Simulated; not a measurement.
# C₆H₁₁ClO₂: single points with varied inputs

How do the results and run time of C₆H₁₁ClO₂ respond when the settings are drawn wide?

Computed with an electronic-structure code, Gaussian basis. Level: the settings change from run to run.

## Step 1: The relaxed structure

The geometry comes from an earlier relaxation with PBE0-D4 in a triple-zeta def2 set; it is a stationary point, not always the lowest conformer.

SMILES `CCCOC(=O)CCCl`, 20 atoms, charge 0, spin multiplicity 1.

Atoms are counted from 1 here; the program's logs count them from 0.

Bond lengths: C1–C2 1.519 Å, C1–H10 1.093 Å, C1–H11 1.091 Å, C1–H12 1.093 Å, C2–C3 1.508 Å, C2–H13 1.094 Å, C2–H14 1.094 Å, C3–O4 1.433 Å, C3–H15 1.094 Å, C3–H16 1.094 Å, O4–C5 1.334 Å, C5–O6 1.203 Å, C5–C7 1.505 Å, C7–C8 1.509 Å, C7–H17 1.093 Å, C7–H18 1.093 Å, C8–Cl9 1.782 Å, C8–H19 1.088 Å and more. Angles: C2–C1–H10 111.4°, C2–C1–H11 111.0°, C2–C1–H12 111.4°, H10–C1–H11 107.7°, H10–C1–H12 107.6°, H11–C1–H12 107.7°, C1–C2–C3 111.4°, C1–C2–H13 110.3°, C1–C2–H14 110.3°, C3–C2–H13 109.0°, C3–C2–H14 109.0°, H13–C2–H14 106.7°, C2–C3–O4 108.1°, C2–C3–H15 111.7°, C2–C3–H16 111.7°, O4–C3–H15 109.0°, O4–C3–H16 109.0°, H15–C3–H16 107.4° and more.

## Step 2: wB97M-V/6-31++G**

Set apart from the defaults: high accuracy.

File in.yaml:

```yaml
crystal:
  periodic: [false, false, false]
  atoms:
    - {symbol: C, position_ang: [-2.832018, -1.673855, -1.566446]}
    - {symbol: C, position_ang: [-1.349238, -1.443174, -1.330752]}
    - {symbol: C, position_ang: [-1.116434, -0.339755, -0.330272]}
    - {symbol: O, position_ang: [0.297614, -0.182726, -0.162644]}
    - {symbol: C, position_ang: [0.681923, 0.760113, 0.698965]}
    - {symbol: O, position_ang: [-0.078212, 1.457298, 1.317576]}
    - {symbol: C, position_ang: [2.182288, 0.830793, 0.790425]}
    - {symbol: C, position_ang: [2.622879, 1.894864, 1.766090]}
    - {symbol: Cl, position_ang: [4.401441, 1.957202, 1.857411]}
    - {symbol: H, position_ang: [-3.318645, -0.773873, -1.951701]}
    - {symbol: H, position_ang: [-2.993372, -2.473356, -2.291385]}
    - {symbol: H, position_ang: [-3.342851, -1.956420, -0.642112]}
    - {symbol: H, position_ang: [-0.851438, -1.183489, -2.269797]}
    - {symbol: H, position_ang: [-0.875588, -2.359850, -0.966861]}
    - {symbol: H, position_ang: [-1.565596, -0.571556, 0.639600]}
    - {symbol: H, position_ang: [-1.541739, 0.609403, -0.668527]}
    - {symbol: H, position_ang: [2.584935, 1.023646, -0.207486]}
    - {symbol: H, position_ang: [2.561454, -0.151394, 1.084814]}
    - {symbol: H, position_ang: [2.253546, 1.694457, 2.769554]}
    - {symbol: H, position_ang: [2.279048, 2.881661, 1.463560]}
basis:
  gaussian: {orbitals: "6-31++G**"}
hamiltonian: {xc: {name: wB97M-V}}
accuracy: high
```

Command:

```bash
> dft run in.yaml --threads 4 --pin off --events-out ev --progress --plain --max-ram 66560MiB --backend cpu
```

What it wrote:

```text
Functional definition: wB97M-V
  name "wB97M-V"
  cite "Mardirossian & Head-Gordon, J. Chem. Phys. 144, 214110 (2016) doi:10.1063/1.4952647"
  cite "Becke, J. Chem. Phys. 107, 8554 (1997) doi:10.1063/1.475007"
  cite "Vydrov & Van Voorhis, J. Chem. Phys. 133, 244103 (2010) doi:10.1063/1.3521275"
  # Of w^i u^j: cxij and so on, Table III.
  parameter omega = 0.3/bohr
  parameter cx = 0.15
  parameter cx01 = 1.007
  parameter cx10 = 0.259
  parameter css00 = 0.443
  parameter css04 = -1.437
  parameter css10 = -4.535
  parameter css20 = -3.390
  parameter css43 = 4.278
  parameter cos00 = 1.000
  parameter cos10 = 1.358
  parameter cos20 = 2.924
  parameter cos21 = -8.812
  parameter cos60 = -1.390
  parameter cos61 = 9.142
  parameter b = 6.0
  parameter c = 0.01
  gx(w, u) = 1 - cx + cx01*u + cx10*w
  gss(w, u) = css00 + css04*u^4 + css10*w + css20*w^2 + css43*w^4*u^3
  gos(w, u) = cos00 + cos10*w + (cos20 + cos21*u)*w^2 + (cos60 + cos61*u)*w^6
  exchange = spin_sum(e_x_unif_sr(omega)*gx(b97_w, b97_u_x)) + cx*exact_x_sr(omega) + exact_x_lr(omega)
  correlation = spin_sum(e_c_pw_mod_same_spin*gss(b97_w, b97_u_same))
      + integral(e_c_pw_mod_opposite_spin*gos(b97_w_opposite, b97_u_opposite)) + vv10(b, c)
5317 factors; integrals over basis functions are off by at most 2.7e-8 eV
816 factors; integrals over basis functions are off by at most 9.7e-9 eV
mean field evaluation 1: about -23004.4528 eV, gradient 6.7e1 eV
mean field evaluation 2: about -23007.5291 eV, gradient 5.9e1 eV
mean field evaluation 4: about -23013.9337 eV, gradient 3.7e0 eV
mean field evaluation 8: about -23014.1299 eV, gradient 2.7e-1 eV
mean field evaluation 16: about -23014.1301 eV, gradient 2.4e-4 eV
mean field -23014.13010504 eV, -845.7536818226 hartree, gradient 5.6e-8 eV, S^2 0.000000; 0 other end points of the search recorded, 0 dependent functions left out
reference -23014.13011721 eV, -845.7536822698 hartree; 40, 40 occupied and 201, 201 virtual orbitals, 5317 factors
Total energy: -23014.13011721 eV, -845.7536822698 hartree
```

Wall time 66 s (4 threads of AMD EPYC 7R13, shared host); peak memory 3.1 GiB.

## Step 3: wPBEh/aug-cc-pVTZ

This run has density fitting with cc-pVTZ-jkfit.

Changes to in.yaml since step 2:

```diff
@@ -24,4 +24,3 @@
 basis:
-  gaussian: {orbitals: "6-31++G**"}
-hamiltonian: {xc: {name: wB97M-V}}
-accuracy: high
+  gaussian: {orbitals: aug-cc-pVTZ, fitting: {mean_field: cc-pVTZ-jkfit}}
+hamiltonian: {xc: {name: wPBEh}}
```

Command:

```bash
> dft run in.yaml --threads 4 --pin off --events-out ev --progress --plain --max-ram 66560MiB --backend cuda --devices 0, --max-vram 37GiB
```

What it wrote:

```text
Functional definition: wPBEh
  name "wPBEh"
  cite "Heyd, Scuseria & Ernzerhof, J. Chem. Phys. 118, 8207 (2003) doi:10.1063/1.1564060"
  cite "Krukau, Vydrov, Izmaylov & Scuseria, J. Chem. Phys. 125, 224106 (2006) doi:10.1063/1.2404663"
  cite "Heyd & Scuseria, J. Chem. Phys. 120, 7274 (2004) doi:10.1063/1.1668634"
  cite "Ernzerhof & Perdew, J. Chem. Phys. 109, 3313 (1998) doi:10.1063/1.476928"
  cite "Perdew, Burke & Ernzerhof, Phys. Rev. Lett. 77, 3865 (1996) doi:10.1103/PhysRevLett.77.3865"
  parent pbe
  parameter a = 0.25
  parameter omega = 0.11/bohr
  exchange = wpbe_x - a*pbe_x_sr(omega) + a*exact_x_sr(omega)
  correlation = pbe_c
1083 factors; integrals over basis functions are off by at most 6.8e-1 eV
1083 factors; integrals over basis functions are off by at most 2.4e-6 eV
mean field evaluation 1: about -22990.6372 eV, gradient 9.1e1 eV
mean field evaluation 2: about -22977.2577 eV, gradient 1.2e2 eV
mean field evaluation 4: about -23008.3879 eV, gradient 1.2e1 eV
mean field evaluation 8: about -23008.6585 eV, gradient 2.9e-1 eV
mean field evaluation 16: about -23008.6587 eV, gradient 7.0e-5 eV
mean field -23008.65868366 eV, -845.5526107954 hartree, gradient 7.0e-5 eV, S^2 0.000000; 0 other end points of the search recorded, 0 dependent functions left out
reference -23008.65877004 eV, -845.5526139699 hartree; 40, 40 occupied and 631, 631 virtual orbitals, 1083 factors
Total energy: -23008.65877004 eV, -845.5526139699 hartree
```

Wall time 9 s (1 × H100 (card shared with other runs) with 4 threads of AMD EPYC 7R13, shared host); peak host memory 1.1 GiB.

## Step 4: RPBE/aug-pcseg-2

Set apart from the defaults: unrestricted orbitals, D3(BJ) dispersion.

Changes to in.yaml since step 3:

```diff
@@ -24,3 +24,4 @@
 basis:
-  gaussian: {orbitals: aug-cc-pVTZ, fitting: {mean_field: cc-pVTZ-jkfit}}
-hamiltonian: {xc: {name: wPBEh}}
+  gaussian: {orbitals: aug-pcseg-2}
+magnetization: {spin_polarized: true, initial_magnetization: 0}
+hamiltonian: {xc: {name: RPBE}, dispersion: d3bj}
```

The command is unchanged.

What it wrote:

```text
Functional definition: RPBE
  name "RPBE"
  cite "Hammer, Hansen & Nørskov, Phys. Rev. B 59, 7413 (1999) doi:10.1103/PhysRevB.59.7413"
  cite "Perdew, Burke & Ernzerhof, Phys. Rev. Lett. 77, 3865 (1996) doi:10.1103/PhysRevLett.77.3865"
  parameter kappa = 0.804
  parameter beta = 0.06672455060314922
  exchange = rpbe_x(kappa = kappa, mu = beta*pi^2/3)
  correlation = pbe_c(beta = beta)
2604 factors; their error is unknown
mean field evaluation 1: about -22997.3665 eV, gradient 7.5e1 eV
mean field evaluation 2: about -22899.7762 eV, gradient 1.4e2 eV
mean field evaluation 4: about -23021.8103 eV, gradient 1.5e1 eV
mean field evaluation 8: about -23022.6704 eV, gradient 3.3e-1 eV
mean field evaluation 16: about -23022.5655 eV, gradient 3.8e-3 eV
mean field -23022.56552423 eV, -846.0636777601 hartree, gradient 1.2e-5 eV, S^2 0.000000; 0 other end points of the search recorded, 0 dependent functions left out
reference -23022.56562074 eV, -846.0636813068 hartree; 40, 40 occupied and 631, 631 virtual orbitals, 2604 factors
Total energy: -23024.66930413 eV, -846.1409902453 hartree
```

It took 14 s on 1 × H100 (card shared with other runs) with 4 threads of AMD EPYC 7R13, shared host; peak host memory 1.4 GiB.

⟨S²⟩ 0.000.

## Step 5: r2SCAN/STO-3G

Options: atoms shaken by 0.08 Å, the search for lower states set to off.

File in.yaml:

```yaml
crystal:
  periodic: [false, false, false]
  atoms:
    - {symbol: C, position_ang: [-2.852385, -1.631769, -1.544103]}
    - {symbol: C, position_ang: [-1.209379, -1.400789, -1.527297]}
    - {symbol: C, position_ang: [-1.082966, -0.271704, -0.394615]}
    - {symbol: O, position_ang: [0.086826, -0.134368, -0.309169]}
    - {symbol: C, position_ang: [0.689640, 0.747220, 0.693823]}
    - {symbol: O, position_ang: [-0.251971, 1.403964, 1.365232]}
    - {symbol: C, position_ang: [2.142219, 0.748526, 0.748303]}
    - {symbol: C, position_ang: [2.607510, 1.912476, 1.653833]}
    - {symbol: Cl, position_ang: [4.453384, 1.969993, 1.932791]}
    - {symbol: H, position_ang: [-3.191234, -0.704909, -1.789286]}
    - {symbol: H, position_ang: [-2.951602, -2.440661, -2.232859]}
    - {symbol: H, position_ang: [-3.175630, -1.880334, -0.538549]}
    - {symbol: H, position_ang: [-0.948673, -1.029411, -2.235089]}
    - {symbol: H, position_ang: [-0.909815, -2.415773, -0.904066]}
    - {symbol: H, position_ang: [-1.397847, -0.680997, 0.743990]}
    - {symbol: H, position_ang: [-1.538422, 0.628217, -0.594144]}
    - {symbol: H, position_ang: [2.520486, 0.904131, -0.177652]}
    - {symbol: H, position_ang: [2.668577, -0.144529, 1.110951]}
    - {symbol: H, position_ang: [2.202035, 1.734074, 2.736716]}
    - {symbol: H, position_ang: [2.265932, 2.965990, 1.505400]}
basis:
  gaussian: {orbitals: STO-3G}
hamiltonian: {xc: {name: r2SCAN}}
scf: {lower_state_search: off}
```

Command:

```bash
> dft run in.yaml --threads 4 --pin off --events-out ev --progress --plain --max-ram 66560MiB --backend cpu
```

What it wrote:

```text
Functional definition: r2SCAN
  name "r2SCAN"
  cite "Furness, Kaplan, Ning, Perdew & Sun, J. Phys. Chem. Lett. 11, 8208 (2020) doi:10.1021/acs.jpclett.0c02405"
  cite "Furness, Kaplan, Ning, Perdew & Sun, J. Phys. Chem. Lett. 11, 9248 (2020) doi:10.1021/acs.jpclett.0c03077"
  parent r2scan
  parameter k0 = 0.174
  parameter k1 = 0.065
  parameter a1 = 4.9479
  exchange = r2scan_x(k0 = k0, k1 = k1, a1 = a1)
  correlation = r2scan_c
these checks for a lower state are left out or cut short: stability, starts, cluster_reference, orbital_swaps, neighbouring_geometries, increment
837 factors; integrals over basis functions are off by at most 4.3e-5 eV
mean field evaluation 1: about -22732.1954 eV, gradient 3.6e1 eV
mean field evaluation 2: about -22693.9305 eV, gradient 1.3e2 eV
mean field evaluation 4: about -22735.9621 eV, gradient 9.7e0 eV
mean field evaluation 8: about -22736.0384 eV, gradient 4.9e-1 eV
mean field evaluation 16: about -22736.0393 eV, gradient 2.5e-5 eV
mean field -22736.03930454 eV, -835.5340334007 hartree, gradient 6.9e-6 eV, S^2 0.000000; 0 other end points of the search recorded, 0 dependent functions left out
reference -22736.03931308 eV, -835.5340337147 hartree; 40, 40 occupied and 20, 20 virtual orbitals, 837 factors
Total energy: -22736.03931308 eV, -835.5340337147 hartree
Checks for a lower state left out: stability, starts, cluster_reference, orbital_swaps, neighbouring_geometries, increment
```

It took 1.1 s on 4 threads of AMD EPYC 7R13, shared host.

## Step 6: r2SCAN50/cc-pVTZ

Options: multiplicity 3.

File in.yaml:

```yaml
crystal:
  periodic: [false, false, false]
  atoms:
    - {symbol: C, position_ang: [-2.832018, -1.673855, -1.566446]}
    - {symbol: C, position_ang: [-1.349238, -1.443174, -1.330752]}
    - {symbol: C, position_ang: [-1.116434, -0.339755, -0.330272]}
    - {symbol: O, position_ang: [0.297614, -0.182726, -0.162644]}
    - {symbol: C, position_ang: [0.681923, 0.760113, 0.698965]}
    - {symbol: O, position_ang: [-0.078212, 1.457298, 1.317576]}
    - {symbol: C, position_ang: [2.182288, 0.830793, 0.790425]}
    - {symbol: C, position_ang: [2.622879, 1.894864, 1.766090]}
    - {symbol: Cl, position_ang: [4.401441, 1.957202, 1.857411]}
    - {symbol: H, position_ang: [-3.318645, -0.773873, -1.951701]}
    - {symbol: H, position_ang: [-2.993372, -2.473356, -2.291385]}
    - {symbol: H, position_ang: [-3.342851, -1.956420, -0.642112]}
    - {symbol: H, position_ang: [-0.851438, -1.183489, -2.269797]}
    - {symbol: H, position_ang: [-0.875588, -2.359850, -0.966861]}
    - {symbol: H, position_ang: [-1.565596, -0.571556, 0.639600]}
    - {symbol: H, position_ang: [-1.541739, 0.609403, -0.668527]}
    - {symbol: H, position_ang: [2.584935, 1.023646, -0.207486]}
    - {symbol: H, position_ang: [2.561454, -0.151394, 1.084814]}
    - {symbol: H, position_ang: [2.253546, 1.694457, 2.769554]}
    - {symbol: H, position_ang: [2.279048, 2.881661, 1.463560]}
basis:
  gaussian: {orbitals: cc-pVTZ}
magnetization: {spin_polarized: true, initial_magnetization: 2}
hamiltonian: {xc: {name: r2SCAN50}}
```

Command:

```bash
> dft run in.yaml --threads 4 --pin off --events-out ev --progress --plain --max-ram 66560MiB --backend cuda --devices 0, --max-vram 37GiB
```

What it wrote:

```text
Functional definition: r2SCAN50
  name "r2SCAN50"
  cite "Bursch, Neugebauer, Ehlert & Grimme, J. Chem. Phys. 156, 134105 (2022) doi:10.1063/5.0086040"
  cite "Furness, Kaplan, Ning, Perdew & Sun, J. Phys. Chem. Lett. 11, 8208 (2020) doi:10.1021/acs.jpclett.0c02405"
  cite "Furness, Kaplan, Ning, Perdew & Sun, J. Phys. Chem. Lett. 11, 9248 (2020) doi:10.1021/acs.jpclett.0c03077"
  parent r2scan
  parameter a = 0.5
  parameter k0 = 0.174
  parameter k1 = 0.065
  parameter a1 = 4.9479
  exchange = (1 - a)*r2scan_x(k0 = k0, k1 = k1, a1 = a1) + a*exact_x
  correlation = r2scan_c
2542 factors; their error is unknown
mean field evaluation 1: about -22992.6353 eV, gradient 5.2e1 eV
mean field evaluation 2: about -22926.4374 eV, gradient 1.1e2 eV
mean field evaluation 4: about -23007.0257 eV, gradient 2.0e1 eV
mean field evaluation 8: about -23008.9374 eV, gradient 1.2e0 eV
mean field evaluation 16: about -23009.1198 eV, gradient 3.3e-3 eV
mean field evaluation 32: about -23008.4794 eV, gradient 6.9e0 eV
mean field -23009.11977658 eV, -845.5695556477 hartree, gradient 5.1e-5 eV, S^2 2.013585; 2 other end points of the search recorded, 0 dependent functions left out
reference -23009.11978706 eV, -845.5695560328 hartree; 41, 39 occupied and 387, 389 virtual orbitals, 2542 factors
Total energy: -23009.11978706 eV, -845.5695560328 hartree
```

It took 13 s on 1 × H100 (card shared with other runs) with 4 threads of AMD EPYC 7R13, shared host; peak host memory 1.2 GiB.

⟨S²⟩ 2.014.

## Step 7: CCSD/pcseg-2

Set apart from the defaults: a grid of angular degree 47, the search for lower states set to full.

Changes to in.yaml since step 6:

```diff
@@ -24,4 +24,5 @@
 basis:
-  gaussian: {orbitals: cc-pVTZ}
-magnetization: {spin_polarized: true, initial_magnetization: 2}
-hamiltonian: {xc: {name: r2SCAN50}}
+  gaussian: {orbitals: pcseg-2, final_grid: {core_spheres: 20, valence_spheres: 16, degree: 47}}
+hamiltonian: {xc: {name: HF}}
+correlation: {method: ccsd}
+scf: {lower_state_search: full}
```

Same command.

What it wrote:

```text
Functional definition: HF
  name "HF"
  cite "Fock, Z. Phys. 61, 126 (1930) doi:10.1007/BF01340294"
  parent pbe
  exchange = exact_x
  correlation = 0
2537 factors; integrals over basis functions are off by at most 8.8e-4 eV
mean field evaluation 1: about -22932.5198 eV, gradient 5.2e1 eV
mean field evaluation 2: about -22932.9895 eV, gradient 5.2e1 eV
mean field evaluation 4: about -22939.2874 eV, gradient 7.2e0 eV
mean field evaluation 8: about -22939.4375 eV, gradient 5.9e-1 eV
mean field evaluation 16: about -22939.4393 eV, gradient 2.4e-6 eV
mean field -22939.43934095 eV, -843.0088468693 hartree, gradient 2.4e-6 eV, S^2 0.000000; 0 other end points of the search recorded, 0 dependent functions left out
13 core orbitals not correlated: weight in the atoms' cores, before any rotation towards them, 1.000 or more for the frozen orbitals, at most 0.000 for the correlated occupied ones
reference -22939.43934095 eV, -843.0088468693 hartree; 27, 27 occupied and 388, 388 virtual orbitals, 2537 factors
second order -44.61649720 eV of doubles, -0.00000000 eV of singles
cycle   1  -45.18720576 eV  change   -5.7e-1 eV  update   1.5e-1
cycle   2  -46.25077359 eV  change    -1.1e0 eV  update   4.3e-2
cycle   3  -46.50883334 eV  change   -2.6e-1 eV  update   2.2e-2
cycle   4  -46.49237673 eV  change    1.6e-2 eV  update   5.3e-3
cycle   5  -46.49048581 eV  change    1.9e-3 eV  update   2.5e-3
cycle   6  -46.49151685 eV  change   -1.0e-3 eV  update   7.6e-4
cycle   7  -46.49117873 eV  change    3.4e-4 eV  update   3.1e-4
cycle   8  -46.49103228 eV  change    1.5e-4 eV  update   1.1e-4
cycle   9  -46.49108011 eV  change   -4.8e-5 eV  update   3.9e-5
Total energy: -22985.93042105 eV, -844.7173625505 hartree
```

Wall time 32 s (1 × H100 (card shared with other runs) with 4 threads of AMD EPYC 7R13, shared host); peak host memory 0.89 GiB.

T1 0.012.

## Step 8: PBEsol/def2-TZVP

Set apart from the defaults: atoms shaken by 0.15 Å, D3(BJ) with three-body dispersion.

File in.yaml:

```yaml
crystal:
  periodic: [false, false, false]
  atoms:
    - {symbol: C, position_ang: [-2.926619, -1.779803, -1.604507]}
    - {symbol: C, position_ang: [-1.618307, -1.455172, -1.250452]}
    - {symbol: C, position_ang: [-1.310654, -0.240780, -0.396235]}
    - {symbol: O, position_ang: [0.269326, -0.416662, -0.296257]}
    - {symbol: C, position_ang: [0.597988, 0.879953, 0.671548]}
    - {symbol: O, position_ang: [-0.398862, 1.455054, 1.201294]}
    - {symbol: C, position_ang: [1.942054, 1.049762, 0.775383]}
    - {symbol: C, position_ang: [2.813798, 1.821591, 1.629323]}
    - {symbol: Cl, position_ang: [4.530213, 2.039292, 1.695548]}
    - {symbol: H, position_ang: [-3.556569, -0.552385, -1.925598]}
    - {symbol: H, position_ang: [-2.942770, -2.481268, -2.686411]}
    - {symbol: H, position_ang: [-3.612338, -1.736489, -0.685527]}
    - {symbol: H, position_ang: [-0.923815, -1.370266, -2.153934]}
    - {symbol: H, position_ang: [-1.087143, -2.091166, -1.181775]}
    - {symbol: H, position_ang: [-1.625721, -0.844427, 0.664206]}
    - {symbol: H, position_ang: [-1.435959, 0.850460, -0.639354]}
    - {symbol: H, position_ang: [2.587699, 0.811274, -0.068867]}
    - {symbol: H, position_ang: [2.454213, -0.118422, 0.623931]}
    - {symbol: H, position_ang: [2.408054, 1.303924, 2.468499]}
    - {symbol: H, position_ang: [2.144865, 2.949569, 1.534992]}
basis:
  gaussian: {orbitals: def2-TZVP}
hamiltonian: {xc: {name: PBEsol}, dispersion: d3bjatm}
output: {forces: true}
```

Same command.

What it wrote:

```text
Functional definition: PBEsol
  name "PBEsol"
  cite "Perdew et al., Phys. Rev. Lett. 100, 136406 (2008) doi:10.1103/PhysRevLett.100.136406"
  cite "Perdew, Burke & Ernzerhof, Phys. Rev. Lett. 77, 3865 (1996) doi:10.1103/PhysRevLett.77.3865"
  parent pbesol
  exchange = pbesol_x
  correlation = pbesol_c
2122 factors; their error is unknown
mean field evaluation 1: about -22908.1726 eV, gradient 1.1e2 eV
mean field evaluation 2: about -22843.0484 eV, gradient 1.9e2 eV
mean field evaluation 4: about -22929.9373 eV, gradient 5.1e1 eV
mean field evaluation 8: about -22934.6642 eV, gradient 6.4e-1 eV
mean field evaluation 16: about -22934.5962 eV, gradient 4.7e-3 eV
mean field -22934.59617268 eV, -842.8308637184 hartree, gradient 1.1e-5 eV, S^2 0.000000; 0 other end points of the search recorded, 0 dependent functions left out
the calculation of the forces begins
reference -22934.59623227 eV, -842.8308659081 hartree; 40, 40 occupied and 311, 311 virtual orbitals, 2122 factors
Total energy: -22934.77759759 eV, -842.8375309608 hartree
Atom 0 at    -2.926619    -1.779803    -1.604507 Å, force    -5.404547     2.800147    -3.128057 eV/Å
Atom 1 at    -1.618307    -1.455172    -1.250452 Å, force    -6.770952    16.122637    -4.741413 eV/Å
Atom 2 at    -1.310654    -0.240780    -0.396235 Å, force     2.734200    -4.415734     2.782308 eV/Å
Atom 3 at     0.269326    -0.416662    -0.296257 Å, force    -1.652084     3.995234     2.128730 eV/Å
Atom 4 at     0.597988     0.879953     0.671548 Å, force    -6.761000    -1.303542    -0.368511 eV/Å
Atom 5 at    -0.398862     1.455054     1.201294 Å, force     4.059775    -1.348162    -1.518291 eV/Å
Atom 6 at     1.942054     1.049762     0.775383 Å, force     5.794395    -4.479103    -3.428116 eV/Å
Atom 7 at     2.813798     1.821591     1.629323 Å, force    -3.981081     4.619113     1.951109 eV/Å
Atom 8 at     4.530213     2.039292     1.695548 Å, force    -0.317260    -0.505161    -0.792968 eV/Å
Atom 9 at    -3.556569    -0.552385    -1.925598 Å, force     1.697963    -3.043902    -0.042438 eV/Å
Atom 10 at    -2.942770    -2.481268    -2.686411 Å, force    -0.769528     1.586679     3.560522 eV/Å
Atom 11 at    -3.612338    -1.736489    -0.685527 Å, force     0.374163    -1.782146    -1.059514 eV/Å
Atom 12 at    -0.923815    -1.370266    -2.153934 Å, force    -1.047071     1.486073    -1.078596 eV/Å
Atom 13 at    -1.087143    -2.091166    -1.181775 Å, force    11.783687   -15.862612     4.836694 eV/Å
Atom 14 at    -1.625721    -0.844427     0.664206 Å, force     0.139548     3.026430    -1.744122 eV/Å
Atom 15 at    -1.435959     0.850460    -0.639354 Å, force    -0.891098    -1.225988     0.220665 eV/Å
Atom 16 at     2.587699     0.811274    -0.068867 Å, force    -0.482568     1.207523    -2.786931 eV/Å
Atom 17 at     2.454213    -0.118422     0.623931 Å, force    -1.547929     0.948619     1.733452 eV/Å
Atom 18 at     2.408054     1.303924     2.468499 Å, force     0.773726     0.698398     2.686507 eV/Å
Atom 19 at     2.144865     2.949569     1.534992 Å, force     2.267660    -2.524505     0.788970 eV/Å
Dipole moment:     0.397847    -0.125868    -0.086713 e Å
```

Run time: 5.5 s. Hardware: 1 × H100 (card shared with other runs) with 4 threads of AMD EPYC 7R13, shared host; peak host memory 0.88 GiB.

Largest force 20.344 eV/Å, dipole 2.05 D.

(Continued in part 2 of 2.)
